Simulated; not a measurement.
# HCl on a Si(100) slab cut from the Fd-3m phase: a line through a two-coordinate scan, part 4 of 4

Aim: follow the energy of HCl on a Si(100) slab cut from the Fd-3m phase (16 atoms of substrate and one adsorbate in a 2 × 2 cell) along one coordinate, distance Cl17-H18, with the other held at height of the HCl axis above the plane of Si13 = 1.44 Å.

DFT PBE, scalar-relativistic, plane waves, PAW. The steps go on from the part before.

### 11 Variant: mp_grid.grid [3, 3, 1], dr2_threshold 1.0e-05, spin_polarized true

input.yaml reads:

```yaml
crystal:
  lattice:
    - [7.7350711403, 0.0, 0.0]
    - [0.0, 7.7350711403, 0.0]
    - [0.0, 0.0, 22.1115149602]
  atoms:
    - { symbol: Si, position: [0.0, 0.25, 0.1809012185] }
    - { symbol: Si, position: [0.0, 0.75, 0.1809012185] }
    - { symbol: Si, position: [0.5, 0.25, 0.1809012185] }
    - { symbol: Si, position: [0.5, 0.75, 0.1809012185] }
    - { symbol: Si, position: [0.0, 0.0, 0.2427414098] }
    - { symbol: Si, position: [0.0, 0.5, 0.2427414098] }
    - { symbol: Si, position: [0.5, 0.0, 0.2427414098] }
    - { symbol: Si, position: [0.5, 0.5, 0.2427414098] }
    - { symbol: Si, position: [0.25, 0.0, 0.306198533] }
    - { symbol: Si, position: [0.25, 0.5, 0.306198533] }
    - { symbol: Si, position: [0.75, 0.0, 0.306198533] }
    - { symbol: Si, position: [0.75, 0.5, 0.306198533] }
    - { symbol: Si, position: [0.25, 0.25, 0.3668457351] }
    - { symbol: Si, position: [0.25, 0.75, 0.3668457351] }
    - { symbol: Si, position: [0.75, 0.25, 0.3668457351] }
    - { symbol: Si, position: [0.75, 0.75, 0.3668457351] }
    - { symbol: Cl, position: [0.2937963373, 1.0, 0.4319701738] }
    - { symbol: H, position: [0.7062036627, 1.0, 0.4319701738] }
basis:
  ecutwfc: 420
kpoints:
  mp_grid: { grid: [3, 3, 1] }
hamiltonian:
  xc: pbe
  pseudopotentials: { kind: paw, paw: { folder: soft_1 } }
scf:
  occupations: { method: gaussian, width: 0.05 }
  convergence: { dr2_threshold: 1.0e-05 }
output:
  forces: true
  eigenvalues: true
efield:
  axis: 3
  dipole_correction: true
  ramp_width: 0.04
magnetization:
  spin_polarized: true
```

Started as:

```
$ dft run input.yaml --threads 1 --pin off --max-ram 3072MiB --backend cpu --events-out ev --progress --plain --runs-dir out
```

Standard output:

```text
Warning: scf.convergence.dr2_threshold = 1e-5 eV is looser than this run's default, which is 1e-7 eV or tighter. The error in the forces grows as the threshold's square root, so leave the key out unless less accurate forces are enough
Warning: RAYON_NUM_THREADS=1 ignored (pool sized by the plan → 1); use --threads N
Engine: dft, x86_64-unknown-linux-gnu
Pseudopotentials: kind: paw
Pseudopotential: Si, paw, valence charge 4, recommended cutoff 420 eV (normal), <dir>
Pseudopotential: Cl, paw, valence charge 7, recommended cutoff 420 eV (normal), <dir>
Pseudopotential: H, paw, valence charge 1, recommended cutoff 420 eV (normal), <dir>
Functional definition: PBE
  parameter kappa = 0.804
  parameter beta = 0.06672455060314922
  exchange = pbe_x(kappa = kappa, mu = beta*pi^2/3)
  correlation = pbe_c(beta = beta)
Crystal: 18 atoms, lattice volume = 1322.961 Å³
Basis set: ecut = 420 eV, 25797 PW (Γ), exchange–correlation on 108×108×300 points (8 copies of the dense FFT grid, shifted against one another)
Bands: 54, of which v1, the nominal top of the filled ones, is band 36 counted from 1 (35 counted from 0)
Symmetry: 2 space group operations
Space group: Pm (ITA 6), of the structure as read, at distance tolerance 1.1e-4 Å
k-points: 4 of 9 (time reversal used)
Non-local potential: Si, projectors of the file, l = 0: 2, l = 1: 2, l = 2: 1
Non-local potential: Cl, projectors of the file, l = 0: 2, l = 1: 2, l = 2: 1
Non-local potential: H, projectors of the file, l = 0: 2, l = 1: 1
PAW form: soft (Blöchl's): semilocal exchange-correlation on the pseudo side does not see the compensation charge
PAW one-centre angular grid: Si, 110 points (default); XC on 64 Gauss nodes
PAW one-centre angular grid: Cl, 110 points (default); XC on 64 Gauss nodes
PAW one-centre angular grid: H, 110 points (default); XC on 64 Gauss nodes
Initial wavefunctions: pseudopotential atomic-orbital guess
Functional: x = pbe(κ = 0.804, μ = 0.2195149727645171), c = pbe(β = 0.06672455060314922)
SCF iter   1: F=—  HF=-11255.055952 eV  |F-HF|=—  |Δ(HF+E_count)|=         —  Δρ=1.03e-2 (↑1.03e-2 ↓1.03e-2)  dr2=1.02e1  dr2_m=0.00e0  M=0.000 μB ∫|m|=0.000 μB  β_m=0.30  ethr=3.10e-3  p=-0.000 e·Å  D=-1.38e-7 V/Å  ΔV_dip=0.00 eV  dr2_dipole=5.77e-2  V_vac-E_F(+/−)=6.05/6.05 eV  ⟨swp⟩=9.8  Hψ=1396  notcnv=0  defer=5
efield: sawtooth ramp at fractional position 0.7864 (placed from the atoms, in the widest stretch of the axis that holds none; the zero of the levels goes with the place), width 0.0400; the density the first Hamiltonian is built on has a dipole p = -0.000 e·Å; the dipole correction subtracts the counter field D = -1.38e-7 V/Å, which shifts the + side's vacuum level by +0.00 eV against the − side's; the planar-averaged density in the ramp window peaks in size at 2.8e-7 e/Å³
preconditioner: auto → LDOS  [metal: Δε(μ)=0.023 eV  Ē_g=6.787 eV  σ=0.050 eV  W_gap=0.26  n_scr=102 (ndim 8)  ℏωp=8.5 eV  f_vac=0.589  D(μ)=18.83/eV (n_scr^D=74)]
spin=Collinear: LDOS preconditioning applied to the charge; magnetization (m = ρ↑ − ρ↓) channel mixes plain (no charge-response kernel on spin).
SCF iter   2: F=—  HF=-11254.003510 eV  |F-HF|=—  |Δ(HF+E_count)|=    1.05e0  Δρ=7.45e-3 (↑7.45e-3 ↓7.45e-3)  dr2=5.86e0  dr2_m=0.00e0  M=0.000 μB ∫|m|=0.000 μB  β_m=0.63  ethr=3.10e-3  p=0.016 e·Å  D=2.12e-3 V/Å  ΔV_dip=-0.05 eV  dr2_dipole=8.52e-3  V_vac-E_F(+/−)=5.85/5.89 eV  ⟨swp⟩=1.0  Hψ=252  notcnv=0  defer=14
density mixer auto → msr1: a metal under ldos (density of states about μ 0.87 of a free-electron gas's, 102 screened modes)
SCF iter   3: F=—  HF=-11242.662138 eV  |F-HF|=—  |Δ(HF+E_count)|=    1.13e1  Δρ=1.33e-2 (↑1.33e-2 ↓1.22e-2)  dr2=1.87e0  dr2_m=1.83e0  M=14.463 μB ∫|m|=14.465 μB  ethr=3.10e-3  p=0.001 e·Å  D=1.39e-4 V/Å  ΔV_dip=-0.00 eV  dr2_dipole=4.37e-1  V_vac-E_F(+/−)=5.15/5.15 eV  ⟨swp⟩=3.5  Hψ=415  notcnv=0  defer=14
Mixer restart at iter 3: flushing history
SCF iter   4: F=—  HF=-11250.848875 eV  |F-HF|=—  |Δ(HF+E_count)|=         —  Δρ=7.84e-3 (↑7.37e-3 ↓7.84e-3)  dr2=6.85e-1  dr2_m=6.52e-1  M=5.340 μB ∫|m|=5.369 μB  β_m=0.63  ethr=2.60e-3  p=0.001 e·Å  D=1.39e-4 V/Å  ΔV_dip=-0.00 eV  dr2_dipole=2.86e-3  V_vac-E_F(+/−)=5.28/5.28 eV  ⟨swp⟩=5.8  Hψ=1204  notcnv=0  defer=33
SCF iter   5: F=—  HF=-11252.028153 eV  |F-HF|=—  |Δ(HF+E_count)|=    1.18e0  Δρ=4.22e-3 (↑4.10e-3 ↓4.22e-3)  dr2=9.15e-2  dr2_m=2.00e-1  M=3.837 μB ∫|m|=3.899 μB  β_m=0.81  ethr=9.52e-4  p=-0.032 e·Å  D=-4.32e-3 V/Å  ΔV_dip=0.10 eV  dr2_dipole=2.84e-4  V_vac-E_F(+/−)=5.30/5.21 eV  ⟨swp⟩=4.2  Hψ=817  notcnv=0  defer=64
SCF iter   6: F=—  HF=-11252.661268 eV  |F-HF|=—  |Δ(HF+E_count)|=   6.33e-1  Δρ=1.76e-3 (↑1.70e-3 ↓1.76e-3)  dr2=6.26e-2  dr2_m=3.13e-2  M=1.729 μB ∫|m|=1.904 μB  β_m=0.87  ethr=1.27e-4  p=-0.044 e·Å  D=-6.05e-3 V/Å  ΔV_dip=0.13 eV  dr2_dipole=1.74e-3  V_vac-E_F(+/−)=5.33/5.19 eV  ⟨swp⟩=3.4  Hψ=860  notcnv=0  defer=70
SCF iter   7: F=—  HF=-11252.751795 eV  |F-HF|=—  |Δ(HF+E_count)|=   9.05e-2  Δρ=8.36e-4 (↑7.92e-4 ↓8.36e-4)  dr2=2.12e-2  dr2_m=6.60e-3  M=1.264 μB ∫|m|=1.386 μB  β_m=0.93  ethr=8.70e-5  p=-0.020 e·Å  D=-2.68e-3 V/Å  ΔV_dip=0.06 eV  dr2_dipole=3.58e-3  V_vac-E_F(+/−)=5.26/5.20 eV  ⟨swp⟩=3.0  Hψ=799  notcnv=0  defer=90
SCF iter   8: F=—  HF=-11252.775835 eV  |F-HF|=—  |Δ(HF+E_count)|=   2.40e-2  Δρ=3.68e-4 (↑3.68e-4 ↓3.03e-4)  dr2=3.86e-3  dr2_m=1.03e-3  M=1.021 μB ∫|m|=1.094 μB  β_m=0.97  ethr=2.94e-5  p=-0.026 e·Å  D=-3.60e-3 V/Å  ΔV_dip=0.08 eV  dr2_dipole=2.07e-5  V_vac-E_F(+/−)=5.29/5.21 eV  ⟨swp⟩=3.1  Hψ=773  notcnv=0  defer=76
SCF iter   9: F=—  HF=-11252.780283 eV  |F-HF|=—  |Δ(HF+E_count)|=   4.45e-3  Δρ=1.72e-4 (↑1.30e-4 ↓1.72e-4)  dr2=3.04e-3  dr2_m=1.78e-4  M=0.924 μB ∫|m|=0.972 μB  β_m=0.98  ethr=5.36e-6  p=-0.020 e·Å  D=-2.68e-3 V/Å  ΔV_dip=0.06 eV  dr2_dipole=6.65e-4  V_vac-E_F(+/−)=5.28/5.22 eV  ⟨swp⟩=2.4  Hψ=703  notcnv=0  defer=76
SCF iter  10: F=—  HF=-11252.780949 eV  |F-HF|=—  |Δ(HF+E_count)|=   6.65e-4  Δρ=9.10e-5 (↑8.08e-5 ↓9.10e-5)  dr2=5.32e-4  dr2_m=5.36e-5  M=0.883 μB ∫|m|=0.921 μB  β_m=0.93  ethr=4.23e-6  p=-0.020 e·Å  D=-2.80e-3 V/Å  ΔV_dip=0.06 eV  dr2_dipole=4.51e-5  V_vac-E_F(+/−)=5.28/5.22 eV  ⟨swp⟩=2.5  Hψ=642  notcnv=0  defer=76
SCF iter  11: F=—  HF=-11252.781225 eV  |F-HF|=—  |Δ(HF+E_count)|=   2.76e-4  Δρ=5.20e-5 (↑5.20e-5 ↓4.22e-5)  dr2=1.19e-4  dr2_m=1.53e-5  M=0.842 μB ∫|m|=0.874 μB  β_m=0.87  ethr=7.39e-7  p=-0.020 e·Å  D=-2.75e-3 V/Å  ΔV_dip=0.06 eV  dr2_dipole=2.84e-6  V_vac-E_F(+/−)=5.28/5.22 eV  ⟨swp⟩=2.0  Hψ=659  notcnv=0  defer=76
SCF iter  12: F=—  HF=-11252.781276 eV  |F-HF|=—  |Δ(HF+E_count)|=   5.16e-5  Δρ=2.71e-5 (↑2.71e-5 ↓2.20e-5)  dr2=2.22e-5  dr2_m=5.65e-6  M=0.822 μB ∫|m|=0.851 μB  β_m=0.87  ethr=1.65e-7  p=-0.020 e·Å  D=-2.74e-3 V/Å  ΔV_dip=0.06 eV  dr2_dipole=1.03e-6  V_vac-E_F(+/−)=5.28/5.22 eV  ⟨swp⟩=2.0  Hψ=650  notcnv=0  defer=76
SCF iter  13: F=—  HF=-11252.781305 eV  |F-HF|=—  |Δ(HF+E_count)|=   2.85e-5  Δρ=1.23e-5 (↑1.19e-5 ↓1.23e-5)  dr2=1.71e-6  dr2_m=1.63e-6  M=0.808 μB ∫|m|=0.836 μB  β_m=0.93  ethr=1.39e-8  p=-0.020 e·Å  D=-2.70e-3 V/Å  ΔV_dip=0.06 eV  dr2_dipole=1.38e-7  V_vac-E_F(+/−)=5.28/5.22 eV  ⟨swp⟩=24.4  Hψ=3588  notcnv=0
SCF iter  14: F=—  HF=-11252.781313 eV  |F-HF|=—  |Δ(HF+E_count)|=   8.79e-6  Δρ=7.31e-6 (↑6.35e-6 ↓7.31e-6)  dr2=8.94e-7  dr2_m=4.86e-7  M=0.803 μB ∫|m|=0.831 μB  β_m=0.97  ethr=2.37e-9  p=-0.020 e·Å  D=-2.70e-3 V/Å  ΔV_dip=0.06 eV  dr2_dipole=1.98e-11  V_vac-E_F(+/−)=5.28/5.22 eV  ⟨swp⟩=7.4  Hψ=1886  notcnv=0
SCF iter  15: F=—  HF=-11252.781316 eV  |F-HF|=—  |Δ(HF+E_count)|=   2.19e-6  Δρ=4.41e-6 (↑4.41e-6 ↓4.24e-6)  dr2=3.19e-7  dr2_m=1.99e-7  M=0.803 μB ∫|m|=0.830 μB  β_m=0.97  ethr=1.24e-9  p=-0.020 e·Å  D=-2.71e-3 V/Å  ΔV_dip=0.06 eV  dr2_dipole=4.19e-9  V_vac-E_F(+/−)=5.28/5.22 eV  ⟨swp⟩=5.9  Hψ=1560  notcnv=0
SCF iter  16: F=—  HF=-11252.781317 eV  |F-HF|=—  |Δ(HF+E_count)|=   1.14e-6  Δρ=2.33e-6 (↑2.33e-6 ↓2.29e-6)  dr2=9.41e-8  dr2_m=5.64e-8  M=0.802 μB ∫|m|=0.829 μB  β_m=0.99  ethr=4.43e-10  p=-0.020 e·Å  D=-2.71e-3 V/Å  ΔV_dip=0.06 eV  dr2_dipole=3.08e-9  V_vac-E_F(+/−)=5.28/5.22 eV  ⟨swp⟩=6.0  Hψ=1604  notcnv=0
SCF iter  17: F=—  HF=-11252.781317 eV  |F-HF|=—  |Δ(HF+E_count)|=   2.98e-7  Δρ=1.35e-6 (↑1.35e-6 ↓1.17e-6)  dr2=3.07e-8  dr2_m=1.66e-8  M=0.801 μB ∫|m|=0.828 μB  β_m=0.99  ethr=1.31e-10  p=-0.020 e·Å  D=-2.71e-3 V/Å  ΔV_dip=0.06 eV  dr2_dipole=2.73e-10  V_vac-E_F(+/−)=5.28/5.22 eV  ⟨swp⟩=4.4  Hψ=1157  notcnv=0
SCF iter  18: F=—  HF=-11252.781317 eV  |F-HF|=—  |Δ(HF+E_count)|=   1.07e-7  Δρ=5.82e-7 (↑5.82e-7 ↓5.06e-7)  dr2=5.63e-9  dr2_m=3.05e-9  M=0.801 μB ∫|m|=0.828 μB  β_m=1.00  ethr=4.27e-11  p=-0.020 e·Å  D=-2.71e-3 V/Å  ΔV_dip=0.06 eV  dr2_dipole=5.09e-11  V_vac-E_F(+/−)=5.28/5.22 eV  ⟨swp⟩=3.6  Hψ=1053  notcnv=0
SCF iter  19: F=-11252.781317 eV  HF=-11252.781317 eV  |F-HF|=4.79e-9  |Δ(HF+E_count)|=   2.24e-8  Δρ=3.08e-7 (↑3.08e-7 ↓2.88e-7)  dr2=1.20e-9  dr2_m=9.80e-10  M=0.801 μB ∫|m|=0.828 μB  ethr=7.82e-12  p=-0.020 e·Å  D=-2.71e-3 V/Å  ΔV_dip=0.06 eV  dr2_dipole=2.83e-11  V_vac-E_F(+/−)=5.28/5.22 eV  ⟨swp⟩=2.9  Hψ=802  notcnv=0
SCF 1 converged in 19 iterations: F = -11252.781317 eV  dr2 = 1.20e-9
SCF converged after 19 iterations
Magnetization: 0.8006 μB (36.4003 up, 35.5997 down)
Absolute magnetization: 0.8284 μB (∫|ρ↑−ρ↓|, with the PAW one-centre terms)
Spin contamination: 0.0088 ħ² per cell (⟨S²⟩ above its minimum at these occupations)
Per-site moments (μB) at R_I (Å): [(0.02593988517688729, 0.9769535233479003), (0.025939885176887268, 0.9769535233479003), (0.022959413678472186, 0.9769535233479003), (0.02295941367847221, 0.9769535233479003), (0.0008219856636268433, 0.9769535233479003), (0.0038093905955918165, 0.9769535233479003), (0.0027582973769332414, 0.9769535233479003), (0.007159170180279319, 0.9769535233479003), (-0.0016949473308053048, 0.9707118870692885), (0.014545863638450717, 0.9707118870692885), (0.006841803848330069, 0.9707118870692885), (0.01125241688764369, 0.9707118870692885), (0.02800529090969159, 0.9707118870692885), (0.028005290909691633, 0.9707118870692885), (0.02480016760897832, 0.9707118870692885), (0.02480016760897833, 0.9707118870692885), (0.014444502358988125, 1.0043186099761514), (0.06302892500007598, 1.0043186099761514)]
Free energy (F): -11252.781317 eV
Harris-Foulkes:  -11252.781317 eV  (|F-HF|=4.79e-9)
Internal energy: -11252.764431 eV  (E = F + TS)
E sigma→0 (E₀):  -11252.772874 eV
Entropy (-TS):   -0.016886 eV (-0.938 meV/atom)
Fermi energy:    -2.275628 eV
Dipole field:    D = -0.002706 V/Å  (p = -0.019781 e·Å, saw-weighted, corrected)
Work function:   Φ+ = 5.2820 eV   Φ− = 5.2222 eV
Levels:          The Fermi level and band energies are counted from a zero that moves with the ramp; work functions are not
--- Per-component energies (eV) ---
  E_band       = -498.607443
  E_kinetic    = 774.376235
  E_local      = -15280.802500  (includes V_loc(G=0)·N_el)
  E_nonlocal   = 394.529669
  E_hartree    = 7248.111101
  E_xc         = -997.748867
  E_vxc        = -861.261383  (∫ρ·V_xc dr)
  E_paw        = -8836.992812  (= ΣΔE_a)
  E_vpaw       = -21.609097  (= ΣTr[D̂ρ^β])
  E_aug_tail   = 0.000093  (compensation charges beyond the density's cutoff)
  E_efield     = 0.000027  (sawtooth field / dipole correction)
  E_vefield    = -0.063398  (∫n·V_field dr)
  E_ewald      = 5445.762623
  E_smearing   = -0.016886  (= −TS)
  E_closure    = -0.000000  (closes the sum)
  Σ components = -11252.781317   (vs F -11252.781317, Δ=0.00e0)
--- Forces (eV/Å), atoms counted from 1 ---
  atom   1  Si     0.08043721     0.02314696     0.24588109
  atom   2  Si     0.08043721    -0.02314696     0.24588109
  atom   3  Si    -0.06190823     0.05801974     0.18570322
  atom   4  Si    -0.06190823    -0.05801974     0.18570322
  atom   5  Si     0.00692532     0.00000000    -0.24001966
  atom   6  Si    -0.14278948     0.00000000     0.00284664
  atom   7  Si    -0.04236595     0.00000000    -0.14450979
  atom   8  Si     0.13437284     0.00000000    -0.10096263
  atom   9  Si    -0.15726957     0.00000000    -0.65841868
  atom  10  Si     0.24906405     0.00000000    -0.27802162
  atom  11  Si     0.12206505     0.00000000    -0.22419316
  atom  12  Si    -0.08459927     0.00000000     0.04134255
  atom  13  Si    -0.24947302    -0.88920214    -0.15124834
  atom  14  Si    -0.24947302     0.88920214    -0.15124834
  atom  15  Si    -0.00554373    -1.14463426     0.48088600
  atom  16  Si    -0.00554373     1.14463426     0.48088600
  atom  17  Cl     0.11858742     0.00000000     0.99679322
  atom  18  H      0.26905256     0.00000000    -0.91732667
  max |Σ_I F_I| component: 6.74e-5 eV/Å
--- Band table (eV; the first three rows and the last of 8) ---
  k-point 0 ↑: bands = ["-18.3209", "-13.1569", "-11.7466", "-11.6579", "-11.4555", "-11.0569", "-10.3337", "-9.9102", "-9.6907", "-9.5563", "-9.1045", "-8.9032", "-8.4188", "-7.8993", "-7.6410", "-7.4316", "-7.0277", "-6.2800", "-6.0784", "-5.2147", "-5.1697", "-4.3099", "-4.2459", "-4.2080", "-4.0832", "-4.0726", "-3.6743", "-3.6041", "-3.4969", "-3.4232", "-3.2558", "-3.2400", "-3.1651", "-2.8906", "-2.7741", "-2.3690", "-2.3419", "-1.8628", "-1.5613", "-1.5314", "-1.2231", "-1.0381", "-0.5950", "-0.3997", "-0.3069", "0.2461", "0.2511", "0.3385", "0.4232", "0.5485", "0.7196", "0.8410", "1.1786", "1.8572"]
  k-point 1 ↑: bands = ["-18.3204", "-12.9446", "-12.3025", "-11.4486", "-11.2152", "-10.8491", "-10.7713", "-10.5059", "-10.1793", "-9.3578", "-8.5916", "-8.0926", "-7.9305", "-7.6791", "-7.4093", "-7.1944", "-6.9627", "-6.2055", "-6.0934", "-5.6253", "-5.3492", "-5.2457", "-4.8914", "-4.8112", "-4.5688", "-4.2080", "-3.9542", "-3.8965", "-3.5067", "-3.1842", "-3.1667", "-2.9644", "-2.9262", "-2.9127", "-2.6601", "-2.5082", "-2.2815", "-2.1317", "-1.8650", "-1.5237", "-1.3604", "-0.8437", "-0.3014", "-0.2229", "0.1129", "0.1906", "0.6627", "0.9507", "1.1941", "1.3366", "1.3914", "1.6228", "1.7745", "1.8037"]
  k-point 2 ↑: bands = ["-18.3208", "-12.9464", "-12.3533", "-11.5121", "-11.0526", "-10.9834", "-10.8287", "-10.2713", "-9.5653", "-9.1879", "-8.9446", "-8.8262", "-8.3953", "-7.8012", "-7.5920", "-7.0737", "-7.0211", "-6.1641", "-6.1152", "-5.5313", "-5.2722", "-4.9736", "-4.4177", "-4.1638", "-3.9804", "-3.9342", "-3.8485", "-3.7383", "-3.5526", "-3.4652", "-3.1993", "-3.1664", "-2.9450", "-2.8442", "-2.6805", "-2.3360", "-2.3062", "-2.1582", "-1.5820", "-1.5235", "-1.3340", "-0.9965", "-0.9298", "-0.7877", "-0.2694", "-0.0997", "0.1221", "0.3339", "0.3690", "0.6907", "0.9818", "1.4487", "1.7868", "1.9416"]
  k-point 3 ↓: bands = ["-18.3001", "-12.7068", "-12.1125", "-12.0599", "-11.4496", "-10.8085", "-10.6921", "-10.2138", "-9.9490", "-9.2006", "-8.6195", "-8.1319", "-7.7383", "-7.5130", "-7.1074", "-6.9625", "-6.9098", "-6.1402", "-6.0816", "-5.4995", "-5.4171", "-5.2983", "-5.1089", "-4.8688", "-4.7151", "-4.5118", "-4.4596", "-3.8671", "-3.5825", "-3.2153", "-2.9855", "-2.9056", "-2.7060", "-2.5586", "-2.4771", "-2.2857", "-2.0694", "-1.9708", "-1.6957", "-1.4928", "-1.2111", "-1.1469", "-0.9449", "-0.7087", "-0.3042", "1.1206", "1.1728", "1.3488", "1.6057", "1.6727", "1.7650", "1.9026", "1.9395", "2.0030"]
```

Run time: 1.8 min. Hardware: 1 thread of Intel Xeon Platinum 8259CL at 2.50GHz (Skylake/Cascade Lake), shared host; peak memory 1.4 GiB.

```tsv
run	ending	energy change	gap (eV)	abs. moment (μB)	force (eV/Å)	cycles	time
step 10	converged	0	0.00	0.00	1.33	10	51 s
variant	converged	+2.1 meV/atom	0.00	0.83	1.24	19	1.8 min
```

Changing the k-point mesh, convergence setting and spin polarisation moves the energy by +2.1 meV/atom, and the absolute moment goes from 0.00 to 0.83 μB and the largest force goes from 1.33 to 1.24 eV/Å. Cost: 19 SCF cycles against 10, 1.8 min against 51 s.

### 12 Results

What follows sums up all 4 parts.

```
distance Cl17-H18 (Å)  step  energy (eV)  slope (eV per Å)  work function of the top face (eV)  dipole moment (e·Å)
                1.190     3         0.22              −4.2                                4.81                0.150
                1.290     4         0.00              −0.6                                4.82                0.147
                1.459     5         0.15               1.8                                4.88                0.128
                1.721     6         0.66               1.6                                5.07                0.070
                2.035     7         0.94               0.3                                5.27                0.002
                2.389     8         0.95              −0.2                                5.35               −0.031
                2.775     9         0.88              −0.2                                5.35               −0.034
                3.190    10         0.83              −0.1                                5.32               −0.025
```

Energies count from the lowest point of the line. Slopes come from the forces (and the stress, where the cell changes), not from differences of energies.

```tsv
run	outcome
step 11, run with mp_grid.grid [3, 3, 1], dr2_threshold 1.0e-05, spin_polarized true (against step 10)	+2.1 meV/atom; the absolute moment goes from 0.00 to 0.83 μB; the largest force goes from 1.33 to 1.24 eV/Å
```

In words: Along the line the energy is lowest at 1.290 Å. A fit to energies and slopes at the lowest point and its two neighbours puts the minimum at 1.3151 Å, with a curvature of about 22 eV per Å². The highest point computed, at 2.389 Å, lies 0.95 eV above the lowest. This is one cut through a surface in two coordinates; the map's lowest point lies off it. The runs have no spin polarisation; an open-shell atom or a torn bond's fragment regains its moment more than about 2.3 Å from its partners, so points where that holds lie too high, by up to some tenths of an eV; an intact closed-shell molecule is not affected. 
